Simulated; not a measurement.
# C₂H₆GeO₂ (singlet): geometry optimisation

Where does this start of C₂H₆GeO₂ (singlet) end when it is relaxed?

Program: an electronic-structure code, Gaussian basis. Level of theory: RKS PBE0/def2-SVP. These are calculated values, not measurements.

**1. Where the work starts**

11 atoms, charge 0, spin multiplicity 1.

Atoms are counted from 1 here; the program's logs count them from 0.

Bond lengths: C1–C2 1.537 Å, C1–H6 1.076 Å, C1–H7 1.087 Å, C1–H8 1.117 Å, C2–O3 1.292 Å, C2–O4 1.457 Å, O4–Ge5 1.822 Å, Ge5–H9 1.569 Å, Ge5–H10 1.560 Å, Ge5–H11 1.511 Å. Angles: C2–C1–H6 107.5°, C2–C1–H7 109.7°, C2–C1–H8 104.5°, H6–C1–H7 114.7°, H6–C1–H8 110.5°, H7–C1–H8 109.3°, C1–C2–O3 120.7°, C1–C2–O4 117.1°, O3–C2–O4 122.1°, C2–O4–Ge5 118.7°, O4–Ge5–H9 109.9°, O4–Ge5–H10 106.2°, O4–Ge5–H11 109.7°, H9–Ge5–H10 107.9°, H9–Ge5–H11 111.5°, H10–Ge5–H11 111.6°.

The start is a generated structure. Sticks and bond lists go by distance. No spin-orbit coupling is included. 

**2. Relaxation**

Input file in.yaml:

```yaml
crystal:
  periodic: [false, false, false]
  atoms:
    - {symbol: C, position_ang: [-0.074800, -1.688400, 1.277500]}
    - {symbol: C, position_ang: [-0.335600, -0.616000, 0.207600]}
    - {symbol: O, position_ang: [-1.374900, -0.684600, -0.556400]}
    - {symbol: O, position_ang: [0.644000, 0.456700, 0.089700]}
    - {symbol: Ge, position_ang: [0.381400, 1.748700, -1.168500]}
    - {symbol: H, position_ang: [-0.426900, -2.627300, 0.887800]}
    - {symbol: H, position_ang: [0.974900, -1.677400, 1.558200]}
    - {symbol: H, position_ang: [-0.693700, -1.369800, 2.150600]}
    - {symbol: H, position_ang: [-0.968700, 2.498700, -0.890300]}
    - {symbol: H, position_ang: [1.543600, 2.773500, -0.988700]}
    - {symbol: H, position_ang: [0.395900, 1.128900, -2.547000]}
basis:
  gaussian: {orbitals: def2-SVP}
hamiltonian: {xc: pbe0}
relax: {f_tol: 0.01, max_steps: 150}
```

Launch:

```
dft run in.yaml --threads 1 --pin off --events-out ev --progress --plain --max-ram 24576MiB --backend cuda --devices 0, --max-vram 18GiB
```

What it wrote:

```text
Functional definition: PBE0
  name "PBE0"
  cite "Adamo & Barone, J. Chem. Phys. 110, 6158 (1999) doi:10.1063/1.478522"
  cite "Perdew, Burke & Ernzerhof, Phys. Rev. Lett. 77, 3865 (1996) doi:10.1103/PhysRevLett.77.3865"
  parent pbe
  parameter a = 0.25
  parameter kappa = 0.804
  parameter beta = 0.06672455060314922
  exchange = (1 - a)*pbe_x(kappa = kappa, mu = beta*pi^2/3) + a*exact_x
  correlation = pbe_c(beta = beta)
1286 factors; integrals over basis functions are off by at most 3.6e-4 eV
mean field evaluation 1: about -62752.1813 eV, gradient 5.8e1 eV
mean field evaluation 2: about -62742.8274 eV, gradient 9.2e1 eV
mean field evaluation 4: about -62758.2639 eV, gradient 5.8e0 eV
mean field evaluation 8: about -62758.3549 eV, gradient 3.2e-1 eV
mean field evaluation 16: about -62758.3552 eV, gradient 9.1e-6 eV
mean field -62758.35515115 eV, -2306.3270126638 hartree, gradient 9.5e-6 eV, S^2 0.000000; 0 other end points of the search recorded, 0 dependent functions left out
the calculation of the forces begins
reference -62758.35518103 eV, -2306.3270137617 hartree; 33, 33 occupied and 85, 85 virtual orbitals, 1286 factors
relax step   1: F+E_penalty+E_count = -62758.35515115 eV  Δ(F+E_penalty+E_count) = +0.000e0 eV  max|allowed force component| = 5.247e0 eV/Å  Δτ_max = 0.0000 Å  (28 SCF iters, accepted)
these checks for a lower state are left out or cut short: starts, cluster_reference, orbital_swaps, neighbouring_geometries, increment
1286 factors; integrals over basis functions are off by at most 3.5e-4 eV
mean field -62759.02203840 eV, -2306.3515203183 hartree, gradient 1.8e-5 eV, S^2 0.000000; 0 other end points of the search recorded, 0 dependent functions left out
the calculation of the forces begins
reference -62759.02206789 eV, -2306.3515214019 hartree; 33, 33 occupied and 85, 85 virtual orbitals, 1286 factors
relax step   2: F+E_penalty+E_count = -62759.02203840 eV  Δ(F+E_penalty+E_count) = -6.669e-1 eV  max|allowed force component| = 1.832e0 eV/Å  Δτ_max = 0.1817 Å  (31 SCF iters, accepted)
these checks for a lower state are left out or cut short: starts, cluster_reference, orbital_swaps, neighbouring_geometries, increment
1286 factors; integrals over basis functions are off by at most 3.4e-4 eV
mean field -62759.04266640 eV, -2306.3522783832 hartree, gradient 9.4e-6 eV, S^2 0.000000; 0 other end points of the search recorded, 0 dependent functions left out
the calculation of the forces begins
reference -62759.04269580 eV, -2306.3522794637 hartree; 33, 33 occupied and 85, 85 virtual orbitals, 1286 factors
relax step   3: F+E_penalty+E_count = -62759.04266640 eV  Δ(F+E_penalty+E_count) = -2.063e-2 eV  max|allowed force component| = 1.858e0 eV/Å  Δτ_max = 0.1280 Å  (30 SCF iters, accepted)
[... from here on, the SCF cycles and remarks between the steps are left out ...]
relax step   4: F+E_penalty+E_count = -62759.01909360 eV  Δ(F+E_penalty+E_count) = +2.357e-2 eV  max|allowed force component| = 9.398e-1 eV/Å  Δτ_max = 0.1688 Å  (30 SCF iters, rejected (line search))
relax step   5: F+E_penalty+E_count = -62759.11638511 eV  Δ(F+E_penalty+E_count) = -7.372e-2 eV  max|allowed force component| = 2.790e-1 eV/Å  Δτ_max = 0.0841 Å  (30 SCF iters, accepted)
relax step   6: F+E_penalty+E_count = -62759.11729270 eV  Δ(F+E_penalty+E_count) = -9.076e-4 eV  max|allowed force component| = 2.331e-1 eV/Å  Δτ_max = 0.0573 Å  (30 SCF iters, accepted)
relax step   7: F+E_penalty+E_count = -62759.12032672 eV  Δ(F+E_penalty+E_count) = -3.034e-3 eV  max|allowed force component| = 9.529e-2 eV/Å  Δτ_max = 0.0358 Å  (30 SCF iters, accepted)
relax step   8: F+E_penalty+E_count = -62759.12316444 eV  Δ(F+E_penalty+E_count) = -2.838e-3 eV  max|allowed force component| = 1.221e-1 eV/Å  Δτ_max = 0.1025 Å  (30 SCF iters, accepted)
relax step   9: F+E_penalty+E_count = -62759.08132686 eV  Δ(F+E_penalty+E_count) = +4.184e-2 eV  max|allowed force component| = 9.767e-1 eV/Å  Δτ_max = 0.1951 Å  (29 SCF iters, rejected (line search))
relax step  10: F+E_penalty+E_count = -62759.12033615 eV  Δ(F+E_penalty+E_count) = +2.828e-3 eV  max|allowed force component| = 1.584e-1 eV/Å  Δτ_max = 0.0975 Å  (30 SCF iters, rejected (line search))
relax step  11: F+E_penalty+E_count = -62759.12567093 eV  Δ(F+E_penalty+E_count) = -2.506e-3 eV  max|allowed force component| = 6.845e-2 eV/Å  Δτ_max = 0.0476 Å  (31 SCF iters, accepted)
relax step  12: F+E_penalty+E_count = -62759.12414817 eV  Δ(F+E_penalty+E_count) = +1.523e-3 eV  max|allowed force component| = 2.312e-1 eV/Å  Δτ_max = 0.0968 Å  (30 SCF iters, rejected (line search))
relax step  13: F+E_penalty+E_count = -62759.12719047 eV  Δ(F+E_penalty+E_count) = -1.520e-3 eV  max|allowed force component| = 5.621e-2 eV/Å  Δτ_max = 0.0472 Å  (31 SCF iters, accepted)
relax step  14: F+E_penalty+E_count = -62759.12831132 eV  Δ(F+E_penalty+E_count) = -1.121e-3 eV  max|allowed force component| = 6.199e-2 eV/Å  Δτ_max = 0.0488 Å  (31 SCF iters, accepted)
relax step  15: F+E_penalty+E_count = -62759.12875990 eV  Δ(F+E_penalty+E_count) = -4.486e-4 eV  max|allowed force component| = 1.207e-1 eV/Å  Δτ_max = 0.0454 Å  (30 SCF iters, accepted)
relax step  16: F+E_penalty+E_count = -62759.12923627 eV  Δ(F+E_penalty+E_count) = -4.764e-4 eV  max|allowed force component| = 1.006e-1 eV/Å  Δτ_max = 0.0138 Å  (31 SCF iters, accepted)
relax step  17: F+E_penalty+E_count = -62759.13009019 eV  Δ(F+E_penalty+E_count) = -8.539e-4 eV  max|allowed force component| = 3.908e-2 eV/Å  Δτ_max = 0.0221 Å  (31 SCF iters, accepted)
relax step  18: F+E_penalty+E_count = -62759.13063061 eV  Δ(F+E_penalty+E_count) = -5.404e-4 eV  max|allowed force component| = 3.691e-2 eV/Å  Δτ_max = 0.0278 Å  (30 SCF iters, accepted)
relax step  19: F+E_penalty+E_count = -62759.13105988 eV  Δ(F+E_penalty+E_count) = -4.293e-4 eV  max|allowed force component| = 1.022e-1 eV/Å  Δτ_max = 0.0730 Å  (30 SCF iters, accepted)
relax step  20: F+E_penalty+E_count = -62759.13143382 eV  Δ(F+E_penalty+E_count) = -3.739e-4 eV  max|allowed force component| = 4.665e-2 eV/Å  Δτ_max = 0.0102 Å  (25 SCF iters, accepted)
relax step  21: F+E_penalty+E_count = -62759.13169889 eV  Δ(F+E_penalty+E_count) = -2.651e-4 eV  max|allowed force component| = 2.873e-2 eV/Å  Δτ_max = 0.0172 Å  (31 SCF iters, accepted)
relax step  22: F+E_penalty+E_count = -62759.13185455 eV  Δ(F+E_penalty+E_count) = -1.557e-4 eV  max|allowed force component| = 2.661e-2 eV/Å  Δτ_max = 0.0279 Å  (31 SCF iters, accepted)
relax step  23: F+E_penalty+E_count = -62759.13153560 eV  Δ(F+E_penalty+E_count) = +3.190e-4 eV  max|allowed force component| = 8.244e-2 eV/Å  Δτ_max = 0.0341 Å  (31 SCF iters, rejected (line search))
relax step  24: F+E_penalty+E_count = -62759.13188395 eV  Δ(F+E_penalty+E_count) = -2.940e-5 eV  max|allowed force component| = 2.013e-2 eV/Å  Δτ_max = 0.0166 Å  (31 SCF iters, accepted)
these checks for a lower state are left out or cut short: starts, cluster_reference, orbital_swaps, neighbouring_geometries, increment
1286 factors; integrals over basis functions are off by at most 3.9e-4 eV
mean field -62759.13190461 eV, -2306.3555578270 hartree, gradient 1.9e-5 eV, S^2 0.000000; 0 other end points of the search recorded, 0 dependent functions left out
the calculation of the forces begins
reference -62759.13193390 eV, -2306.3555589035 hartree; 33, 33 occupied and 85, 85 virtual orbitals, 1286 factors
relax step  25: F+E_penalty+E_count = -62759.13190461 eV  Δ(F+E_penalty+E_count) = -2.066e-5 eV  max|allowed force component| = 3.274e-3 eV/Å  Δτ_max = 0.0080 Å  (24 SCF iters, accepted)
1286 factors; integrals over basis functions are off by at most 3.9e-4 eV
mean field evaluation 192: about -62759.0979 eV, gradient 1.9e-1 eV
mean field -62759.13190461 eV, -2306.3555578270 hartree, gradient 1.9e-5 eV, S^2 0.000000; 1 other end points of the search recorded, 0 dependent functions left out
the calculation of the forces begins
reference -62759.13193390 eV, -2306.3555589035 hartree; 33, 33 occupied and 85, 85 virtual orbitals, 1286 factors
Total energy: -62759.13193390 eV, -2306.3555589035 hartree
Atom 0 at    -0.090568    -1.586963     1.223170 Å, force     0.000819     0.001586     0.000296 eV/Å
Atom 1 at    -0.296704    -0.574727     0.134771 Å, force    -0.000563     0.001014     0.000828 eV/Å
Atom 2 at    -1.125439    -0.660831    -0.742455 Å, force     0.000493    -0.000748     0.000593 eV/Å
Atom 3 at     0.534853     0.459049     0.217639 Å, force    -0.001180     0.000313    -0.003007 eV/Å
Atom 4 at     0.292635     1.708291    -1.112516 Å, force     0.000500     0.000433     0.003274 eV/Å
Atom 5 at    -0.799945    -2.413505     1.105739 Å, force     0.001776     0.001349     0.000830 eV/Å
Atom 6 at     0.942187    -1.963438     1.186730 Å, force    -0.002248    -0.000415     0.000638 eV/Å
Atom 7 at    -0.223803    -1.107298     2.203924 Å, force     0.000033    -0.002058    -0.002336 eV/Å
Atom 8 at    -1.115596     2.297346    -0.993479 Å, force     0.000222    -0.001023    -0.000537 eV/Å
Atom 9 at     1.373432     2.730331    -0.734904 Å, force     0.000377    -0.000208     0.000052 eV/Å
Atom 10 at     0.574148     1.054746    -2.468120 Å, force    -0.000228    -0.000243    -0.000630 eV/Å
Dipole moment:     0.225483     0.130383     0.148342 e Å
```

Wall time 43 s (1 × NVIDIA H100 80GB HBM3 with 1 thread of AMD EPYC 7R13 (Zen 3), shared host); peak host memory 0.83 GiB.

The steps of the relaxation: (the energy doesn't fall at every step)

```csv
step,energy from step 1 (eV),largest force component (eV/Å)
1,0.0000,5.2467
2,-0.6669,1.8317
3,-0.6875,1.8584
4,-0.6639,0.9398
5,-0.7612,0.2790
6,-0.7621,0.2331
7,-0.7652,0.0953
8,-0.7680,0.1221
9,-0.7262,0.9767
10,-0.7652,0.1584
11,-0.7705,0.0684
12,-0.7690,0.2312
13,-0.7720,0.0562
14,-0.7732,0.0620
15,-0.7736,0.1207
16,-0.7741,0.1006
17,-0.7749,0.0391
18,-0.7755,0.0369
19,-0.7759,0.1022
20,-0.7763,0.0466
21,-0.7765,0.0287
22,-0.7767,0.0266
23,-0.7764,0.0824
24,-0.7767,0.0201
25,-0.7768,0.0033
```

Bonds that changed most:

```csv
bond,before (Å),after (Å),change (Å)
C2–O4,1.457,1.329,-0.128
C2–O3,1.292,1.210,-0.082
Ge5–H9,1.569,1.531,-0.038
C1–C2,1.537,1.501,-0.037
Ge5–H10,1.560,1.535,-0.025
C1–H6,1.076,1.096,+0.020
Ge5–H11,1.511,1.531,+0.020
O4–Ge5,1.822,1.841,+0.018
```

Mulliken charges at the end point, from the report:

```csv
atom,value (e)
C1,-0.05
C2,0.21
O3,-0.28
O4,-0.46
Ge5,0.53
H6,0.07
H7,0.08
H8,0.08
H9,-0.05
H10,-0.07
H11,-0.05
```

At the end: Bond lengths: C1–C2 1.501 Å, C1–H6 1.096 Å, C1–H7 1.100 Å, C1–H8 1.100 Å, C2–O3 1.210 Å, C2–O4 1.329 Å, O4–Ge5 1.841 Å, Ge5–H9 1.531 Å, Ge5–H10 1.535 Å, Ge5–H11 1.531 Å. Angles: C2–C1–H6 110.0°, C2–C1–H7 109.6°, C2–C1–H8 109.6°, H6–C1–H7 110.3°, H6–C1–H8 110.3°, H7–C1–H8 107.0°, C1–C2–O3 124.9°, C1–C2–O4 113.2°, O3–C2–O4 121.9°, C2–O4–Ge5 113.6°, O4–Ge5–H9 109.0°, O4–Ge5–H10 100.5°, O4–Ge5–H11 109.0°, H9–Ge5–H10 111.9°, H9–Ge5–H11 113.7°, H10–Ge5–H11 111.9°.

**3. Results**

| quantity | value |
| --- | --- |
| steps | 25 |
| energy gained | 0.777 eV |
| shift from the start (rms) | 0.319 Å |
| total energy | -62759.1319 eV |
| dipole moment | 1.44 D |

The bonds of the start are those of the end. C2–O4 went from 1.457 to 1.329 Å. No vibrations were run, so this is a stationary point, not a proven minimum, and this spin need not be the ground state's.
